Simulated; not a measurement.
**The ruthenium atom (quintet): density functionals in def2-SVPD**

What do functionals of several rungs give for the ruthenium atom (quintet)?

Method: def2-SVPD, all electrons in the functionals, frozen cores in the correlation of double hybrids and RPA; program: unnamed code, Gaussian basis.

Plan: SPW92, PBE, BLYP, revPBE, r2SCAN, B97M-V, PBE0, B3LYP, r2SCANh, r2SCAN0, BHLYP, CAM-B3LYP, wB97X-V, wB97M-V, HSE06, B2PLYP, PBE-QIDH, RPA-PBE.

## 1. The atom

A free atom, in its lowest state of this spin that the program finds. No spin-orbit coupling is included. Elements past krypton take def2 core potentials.

1 atom, charge 0, spin multiplicity 5.

No dispersion term is added; B97M-V, wB97X-V, wB97M-V hold VV10 nonlocal correlation. B3LYP takes the VWN-RPA correlation. HSE06 is the plane-wave form.

## 2. SPW92 (unrestricted)

in.yaml

```yaml
crystal:
  periodic: [false, false, false]
  atoms:
    - {symbol: Ru, position_ang: [0.000000, 0.000000, 0.000000]}
basis:
  gaussian: {orbitals: def2-SVPD}
magnetization: {spin_polarized: true, initial_magnetization: 4}
hamiltonian: {xc: {name: SPW92}}
```

Launch:

```
$ dft run in.yaml --threads 1 --pin off --events-out ev --progress --plain --max-ram 2393MiB
```

Standard output:

```text
Functional definition: SPW92
  name "SPW92"
  cite "Dirac, Proc. Camb. Phil. Soc. 26, 376 (1930) doi:10.1017/S0305004100016108"
  cite "Slater, Phys. Rev. 81, 385 (1951) doi:10.1103/PhysRev.81.385"
  cite "Perdew & Wang, Phys. Rev. B 45, 13244 (1992) doi:10.1103/PhysRevB.45.13244"
  exchange = slater_x
  correlation = pw_c
297 factors; their error is unknown
mean field evaluation 1: about -2570.9989 eV, gradient 1.8e1 eV
mean field evaluation 2: about -2563.4553 eV, gradient 4.4e1 eV
mean field evaluation 4: about -2572.9932 eV, gradient 5.2e0 eV
mean field evaluation 8: about -2573.4045 eV, gradient 4.6e-1 eV
mean field evaluation 16: about -2573.3909 eV, gradient 1.9e-3 eV
mean field evaluation 32: about -2573.3909 eV, gradient 1.9e-2 eV
mean field evaluation 64: about -2573.2879 eV, gradient 4.9e-1 eV
mean field evaluation 96: about -2572.7444 eV, gradient 2.3e0 eV
mean field evaluation 128: about -2573.3909 eV, gradient 2.5e-3 eV
mean field evaluation 160: about -2573.3826 eV, gradient 8.7e-1 eV
mean field -2573.39092243 eV, -94.5703720923 hartree, gradient 4.5e-6 eV, S^2 6.000340; 17 other end points of the search recorded, 0 dependent functions left out
reference -2573.39094872 eV, -94.5703730583 hartree; 10, 6 occupied and 24, 28 virtual orbitals, 297 factors
Total energy: -2573.39094872 eV, -94.5703730583 hartree
```

Wall time 3.2 s (1 thread of Intel Xeon Platinum 8259CL at 2.50GHz, shared host).

From the report: ⟨S²⟩ of the determinant 6.000 (pure quintet: 6.00).

## 3. PBE (unrestricted)

Edit in.yaml of step 2 so:

```diff
@@ -7,2 +7,3 @@
 magnetization: {spin_polarized: true, initial_magnetization: 4}
-hamiltonian: {xc: {name: SPW92}}
+hamiltonian: {xc: {name: PBE}}
+output: {orbitals: {seedname: orbitals}}
```

The command is unchanged.

Standard output, shortened:

```text
Functional definition: PBE
  name "PBE"
  cite "Perdew, Burke & Ernzerhof, Phys. Rev. Lett. 77, 3865 (1996) doi:10.1103/PhysRevLett.77.3865"
  parent pbe
[...]
297 factors; their error is unknown
[...]
mean field -2579.44212060 eV, -94.7927495232 hartree, gradient 1.0e-5 eV, S^2 6.000372; 8 other end points of the search recorded, 0 dependent functions left out
reference -2579.44215369 eV, -94.7927507395 hartree; 10, 6 occupied and 24, 28 virtual orbitals, 297 factors
Total energy: -2579.44215369 eV, -94.7927507395 hartree
```

Run time: 7.5 s. Hardware: 1 thread of Intel Xeon Platinum 8259CL at 2.50GHz, shared host.

From the report: ⟨S²⟩ of the determinant 6.000 (pure quintet: 6.00).

## 4. BLYP (unrestricted)

Edit in.yaml of step 3 so:

```diff
@@ -7,3 +7,2 @@
 magnetization: {spin_polarized: true, initial_magnetization: 4}
-hamiltonian: {xc: {name: PBE}}
-output: {orbitals: {seedname: orbitals}}
+hamiltonian: {xc: {name: BLYP}}
```

The command is unchanged.

Standard output, shortened:

```text
Functional definition: BLYP
  name "BLYP"
  cite "Becke, Phys. Rev. A 38, 3098 (1988) doi:10.1103/PhysRevA.38.3098"
  cite "Lee, Yang & Parr, Phys. Rev. B 37, 785 (1988) doi:10.1103/PhysRevB.37.785"
[...]
297 factors; their error is unknown
[...]
mean field -2578.28838384 eV, -94.7503504794 hartree, gradient 2.3e-5 eV, S^2 6.000724; 11 other end points of the search recorded, 0 dependent functions left out
reference -2578.28858478 eV, -94.7503578638 hartree; 10, 6 occupied and 24, 28 virtual orbitals, 297 factors
Total energy: -2578.28858478 eV, -94.7503578638 hartree
```

Wall time 9 s (1 thread of Intel Xeon Platinum 8259CL at 2.50GHz, shared host).

From the report: ⟨S²⟩ of the determinant 6.001 (pure quintet: 6.00).

## 5. revPBE (unrestricted)

Edit in.yaml of step 4 so:

```diff
@@ -7,2 +7,2 @@
 magnetization: {spin_polarized: true, initial_magnetization: 4}
-hamiltonian: {xc: {name: BLYP}}
+hamiltonian: {xc: {name: revPBE}}
```

Launched as before.

Standard output, shortened:

```text
Functional definition: revPBE
  name "revPBE"
  cite "Zhang & Yang, Phys. Rev. Lett. 80, 890 (1998) doi:10.1103/PhysRevLett.80.890"
  cite "Perdew, Burke & Ernzerhof, Phys. Rev. Lett. 77, 3865 (1996) doi:10.1103/PhysRevLett.77.3865"
[...]
297 factors; their error is unknown
[...]
mean field -2580.66893605 eV, -94.8378341595 hartree, gradient 1.1e-5 eV, S^2 6.000403; 10 other end points of the search recorded, 0 dependent functions left out
reference -2580.66897719 eV, -94.8378356716 hartree; 10, 6 occupied and 24, 28 virtual orbitals, 297 factors
Total energy: -2580.66897719 eV, -94.8378356716 hartree
```

It took 8 s on 1 thread of Intel Xeon Platinum 8259CL at 2.50GHz, shared host.

From the report: ⟨S²⟩ of the determinant 6.000 (pure quintet: 6.00).

## 6. r2SCAN (unrestricted)

Edit in.yaml of step 5 so:

```diff
@@ -7,2 +7,2 @@
 magnetization: {spin_polarized: true, initial_magnetization: 4}
-hamiltonian: {xc: {name: revPBE}}
+hamiltonian: {xc: {name: r2SCAN}}
```

The command is unchanged.

Standard output, shortened:

```text
Functional definition: r2SCAN
  name "r2SCAN"
  cite "Furness, Kaplan, Ning, Perdew & Sun, J. Phys. Chem. Lett. 11, 8208 (2020) doi:10.1021/acs.jpclett.0c02405"
  cite "Furness, Kaplan, Ning, Perdew & Sun, J. Phys. Chem. Lett. 11, 9248 (2020) doi:10.1021/acs.jpclett.0c03077"
  parent r2scan
[...]
297 factors; their error is unknown
[...]
mean field -2580.02446224 eV, -94.8141501840 hartree, gradient 1.4e-5 eV, S^2 6.000909; 17 other end points of the search recorded, 0 dependent functions left out
reference -2580.02447984 eV, -94.8141508307 hartree; 10, 6 occupied and 24, 28 virtual orbitals, 297 factors
Total energy: -2580.02447984 eV, -94.8141508307 hartree
```

Wall time 16 s (1 thread of Intel Xeon Platinum 8259CL at 2.50GHz, shared host).

From the report: ⟨S²⟩ of the determinant 6.001 (pure quintet: 6.00).

## 7. B97M-V (unrestricted)

Edit in.yaml of step 6 so:

```diff
@@ -7,2 +7,2 @@
 magnetization: {spin_polarized: true, initial_magnetization: 4}
-hamiltonian: {xc: {name: r2SCAN}}
+hamiltonian: {xc: {name: B97M-V}}
```

Launched as before.

Standard output, shortened:

```text
Functional definition: B97M-V
  name "B97M-V"
  cite "Mardirossian & Head-Gordon, J. Chem. Phys. 142, 074111 (2015) doi:10.1063/1.4907719"
  cite "Becke, J. Chem. Phys. 107, 8554 (1997) doi:10.1063/1.475007"
  cite "Vydrov & Van Voorhis, J. Chem. Phys. 133, 244103 (2010) doi:10.1063/1.3521275"
  # Of w^i u^j: cxij and so on, Table III.
[...]
  gx(w, u) = cx00 + cx01*u + cx02*u^2 + (cx10 + cx11*u)*w
  gss(w, u) = css00 + css02*u^2 + css10*w + (css32*w^3 + css42*w^4)*u^2
  gos(w, u) = cos00 + cos01*u + cos03*u^3 + cos10*w + cos32*w^3*u^2
[...]
      + integral(e_c_pw_mod_opposite_spin*gos(b97_w_opposite, b97_u_opposite)) + vv10(b, c)
297 factors; their error is unknown
[...]
mean field -2579.16199152 eV, -94.7824549697 hartree, gradient 9.4e-6 eV, S^2 6.001203; 6 other end points of the search recorded, 0 dependent functions left out
reference -2579.16203677 eV, -94.7824566326 hartree; 10, 6 occupied and 24, 28 virtual orbitals, 297 factors
Total energy: -2579.16203677 eV, -94.7824566326 hartree
```

Wall time 9.5 s (1 thread of Intel Xeon Platinum 8259CL at 2.50GHz, shared host).

From the report: ⟨S²⟩ of the determinant 6.001 (pure quintet: 6.00).

## 8. PBE0 (unrestricted)

Edit in.yaml of step 7 so:

```diff
@@ -7,2 +7,3 @@
 magnetization: {spin_polarized: true, initial_magnetization: 4}
-hamiltonian: {xc: {name: B97M-V}}
+hamiltonian: {xc: {name: PBE0}}
+output: {orbitals: {seedname: orbitals}}
```

Launched as before.

Standard output, shortened:

```text
Functional definition: PBE0
  name "PBE0"
  cite "Adamo & Barone, J. Chem. Phys. 110, 6158 (1999) doi:10.1063/1.478522"
  cite "Perdew, Burke & Ernzerhof, Phys. Rev. Lett. 77, 3865 (1996) doi:10.1103/PhysRevLett.77.3865"
  parent pbe
[...]
223 factors; integrals over basis functions are off by at most 2.4e-4 eV
[...]
mean field -2578.83512412 eV, -94.7704428141 hartree, gradient 5.3e-6 eV, S^2 6.000800; 4 other end points of the search recorded, 0 dependent functions left out
reference -2578.83514841 eV, -94.7704437069 hartree; 10, 6 occupied and 24, 28 virtual orbitals, 223 factors
Total energy: -2578.83514841 eV, -94.7704437069 hartree
```

Wall time 1.7 s (1 thread of Intel Xeon Platinum 8259CL at 2.50GHz, shared host).

From the report: ⟨S²⟩ of the determinant 6.001 (pure quintet: 6.00).

## 9. B3LYP (unrestricted)

Edit in.yaml of step 8 so:

```diff
@@ -7,3 +7,2 @@
 magnetization: {spin_polarized: true, initial_magnetization: 4}
-hamiltonian: {xc: {name: PBE0}}
-output: {orbitals: {seedname: orbitals}}
+hamiltonian: {xc: {name: B3LYP}}
```

Same command.

Standard output, shortened:

```text
Functional definition: B3LYP
  name "B3LYP"
  cite "Stephens, Devlin, Chabalowski & Frisch, J. Phys. Chem. 98, 11623 (1994) doi:10.1021/j100096a001"
  cite "Becke, Phys. Rev. A 38, 3098 (1988) doi:10.1103/PhysRevA.38.3098"
  cite "Lee, Yang & Parr, Phys. Rev. B 37, 785 (1988) doi:10.1103/PhysRevB.37.785"
  cite "Vosko, Wilk & Nusair, Can. J. Phys. 58, 1200 (1980) doi:10.1139/p80-159"
[...]
223 factors; integrals over basis functions are off by at most 2.4e-4 eV
[...]
mean field -2580.03770433 eV, -94.8146368217 hartree, gradient 1.8e-5 eV, S^2 6.001074; 6 other end points of the search recorded, 0 dependent functions left out
reference -2580.03785429 eV, -94.8146423326 hartree; 10, 6 occupied and 24, 28 virtual orbitals, 223 factors
Total energy: -2580.03785429 eV, -94.8146423326 hartree
```

Run time: 2 s. Hardware: 1 thread of Intel Xeon Platinum 8259CL at 2.50GHz, shared host.

From the report: ⟨S²⟩ of the determinant 6.001 (pure quintet: 6.00).

## 10. r2SCANh (unrestricted)

Edit in.yaml of step 9 so:

```diff
@@ -7,2 +7,2 @@
 magnetization: {spin_polarized: true, initial_magnetization: 4}
-hamiltonian: {xc: {name: B3LYP}}
+hamiltonian: {xc: {name: r2SCANh}}
```

The command is unchanged.

Standard output, shortened:

```text
Functional definition: r2SCANh
  name "r2SCANh"
  cite "Bursch, Neugebauer, Ehlert & Grimme, J. Chem. Phys. 156, 134105 (2022) doi:10.1063/5.0086040"
  cite "Furness, Kaplan, Ning, Perdew & Sun, J. Phys. Chem. Lett. 11, 8208 (2020) doi:10.1021/acs.jpclett.0c02405"
  cite "Furness, Kaplan, Ning, Perdew & Sun, J. Phys. Chem. Lett. 11, 9248 (2020) doi:10.1021/acs.jpclett.0c03077"
  parent r2scan
[...]
297 factors; their error is unknown
[...]
mean field -2579.61933499 eV, -94.7992620320 hartree, gradient 8.8e-6 eV, S^2 6.001073; 5 other end points of the search recorded, 0 dependent functions left out
reference -2579.61935070 eV, -94.7992626095 hartree; 10, 6 occupied and 24, 28 virtual orbitals, 297 factors
Total energy: -2579.61935070 eV, -94.7992626095 hartree
```

It took 2.9 s on 1 thread of Intel Xeon Platinum 8259CL at 2.50GHz, shared host.

From the report: ⟨S²⟩ of the determinant 6.001 (pure quintet: 6.00).

## 11. r2SCAN0 (unrestricted)

Edit in.yaml of step 10 so:

```diff
@@ -7,2 +7,2 @@
 magnetization: {spin_polarized: true, initial_magnetization: 4}
-hamiltonian: {xc: {name: r2SCANh}}
+hamiltonian: {xc: {name: r2SCAN0}}
```

The command is unchanged.

Standard output, shortened:

```text
Functional definition: r2SCAN0
  name "r2SCAN0"
  cite "Bursch, Neugebauer, Ehlert & Grimme, J. Chem. Phys. 156, 134105 (2022) doi:10.1063/5.0086040"
  cite "Furness, Kaplan, Ning, Perdew & Sun, J. Phys. Chem. Lett. 11, 8208 (2020) doi:10.1021/acs.jpclett.0c02405"
  cite "Furness, Kaplan, Ning, Perdew & Sun, J. Phys. Chem. Lett. 11, 9248 (2020) doi:10.1021/acs.jpclett.0c03077"
  parent r2scan
[...]
223 factors; integrals over basis functions are off by at most 2.4e-4 eV
[...]
mean field -2579.02232506 eV, -94.7773223220 hartree, gradient 1.4e-5 eV, S^2 6.001341; 5 other end points of the search recorded, 0 dependent functions left out
reference -2579.02233803 eV, -94.7773227984 hartree; 10, 6 occupied and 24, 28 virtual orbitals, 223 factors
Total energy: -2579.02233803 eV, -94.7773227984 hartree
```

It took 2.7 s on 1 thread of Intel Xeon Platinum 8259CL at 2.50GHz, shared host.

From the report: ⟨S²⟩ of the determinant 6.001 (pure quintet: 6.00).

(Continued in part 2 of 2.)
